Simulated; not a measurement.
# YTiO3: the cost of one run

Method: DFT r²SCAN, scalar-relativistic, plane waves, PAW (the target; the first runs use scalar-relativistic PBE).

**1. The system as given**

The structure is orthorhombic, space group Pnma (No. 62). Conventional cell: a = 5.690 Å, b = 7.613 Å, c = 5.338 Å, α = 90.00°, β = 90.00°, γ = 90.00°. Around Y (site symmetry m) lie 6 O at 2.24 to 2.51 Å. Ti (site symmetry -1) has 6 O at 2.02 to 2.08 Å as nearest neighbours. O (site symmetry m) is surrounded by 2 Ti at 2.02 Å and 2 Y at 2.24 to 2.31 Å. Around O (site symmetry 1) lie 2 Ti at 2.03 to 2.08 Å and 2 Y at 2.28 to 2.51 Å.

Coordinates:

```
Y Ti O
1.0
     5.69010    0.00000    0.00000
     0.00000    7.61300    0.00000
     0.00000    0.00000    5.33810
Y Ti O
4 4 12
Direct
  0.07339 0.25000 0.97895
  0.42661 0.75000 0.47895
  0.57339 0.25000 0.52105
  0.92661 0.75000 0.02105
  0.50000 0.00000 0.00000
  0.00000 0.00000 0.50000
  0.00000 0.50000 0.50000
  0.50000 0.50000 0.00000
  0.45736 0.25000 0.12090
  0.04264 0.75000 0.62090
  0.95736 0.25000 0.37910
  0.54264 0.75000 0.87910
  0.30942 0.05824 0.69031
  0.19058 0.94176 0.19031
  0.80942 0.44176 0.80969
  0.69058 0.55824 0.30969
  0.69058 0.94176 0.30969
  0.80942 0.05824 0.80969
  0.19058 0.55824 0.19031
  0.30942 0.44176 0.69031
```

The moments start at Ti 1.00 μB.

**2. Relaxing cell and atoms (PBE, 4×4×4 mesh)**

File input.yaml:

```yaml
crystal:
  lattice:
    - [5.6901, 0.0, 0.0]
    - [0.0, 7.613, 0.0]
    - [0.0, 0.0, 5.3381]
  atoms:
    - { symbol: "Y", position: [0.07339, 0.25, 0.97895] }
    - { symbol: "Y", position: [0.42661, 0.75, 0.47895] }
    - { symbol: "Y", position: [0.57339, 0.25, 0.52105] }
    - { symbol: "Y", position: [0.92661, 0.75, 0.02105] }
    - { symbol: Ti, position: [0.5, 0.0, 0.0], spin: 1.0 }
    - { symbol: Ti, position: [0.0, 0.0, 0.5], spin: 1.0 }
    - { symbol: Ti, position: [0.0, 0.5, 0.5], spin: 1.0 }
    - { symbol: Ti, position: [0.5, 0.5, 0.0], spin: 1.0 }
    - { symbol: O, position: [0.45736, 0.25, 0.1209] }
    - { symbol: O, position: [0.04264, 0.75, 0.6209] }
    - { symbol: O, position: [0.95736, 0.25, 0.3791] }
    - { symbol: O, position: [0.54264, 0.75, 0.8791] }
    - { symbol: O, position: [0.30942, 0.05824, 0.69031] }
    - { symbol: O, position: [0.19058, 0.94176, 0.19031] }
    - { symbol: O, position: [0.80942, 0.44176, 0.80969] }
    - { symbol: O, position: [0.69058, 0.55824, 0.30969] }
    - { symbol: O, position: [0.69058, 0.94176, 0.30969] }
    - { symbol: O, position: [0.80942, 0.05824, 0.80969] }
    - { symbol: O, position: [0.19058, 0.55824, 0.19031] }
    - { symbol: O, position: [0.30942, 0.44176, 0.69031] }
basis:
  ecutwfc: 420
  ecutrho_ratio: 4
kpoints:
  mp_grid: { grid: [4, 4, 4] }
hamiltonian:
  xc: pbe
scf:
  occupations: { method: gaussian, width: 0.05 }
output:
  forces: true
  stress: true
  eigenvalues: true
  populations: true
magnetization:
  spin_polarized: true
relax:
  f_tol: 0.03
  max_steps: 60
  cell: { stress_tol: 0.3 }
```

Run with:

```console
$ dft run input.yaml --threads 8 --pin off --max-ram 22528MiB --backend cpu --events-out ev --progress --plain --runs-dir out
```

**Question.** How long does this run take on 8 threads of AMD EPYC 7R43 (Zen 3), shared host, and how much memory does it need?

About 99 s, with a peak of 2.1 GiB.
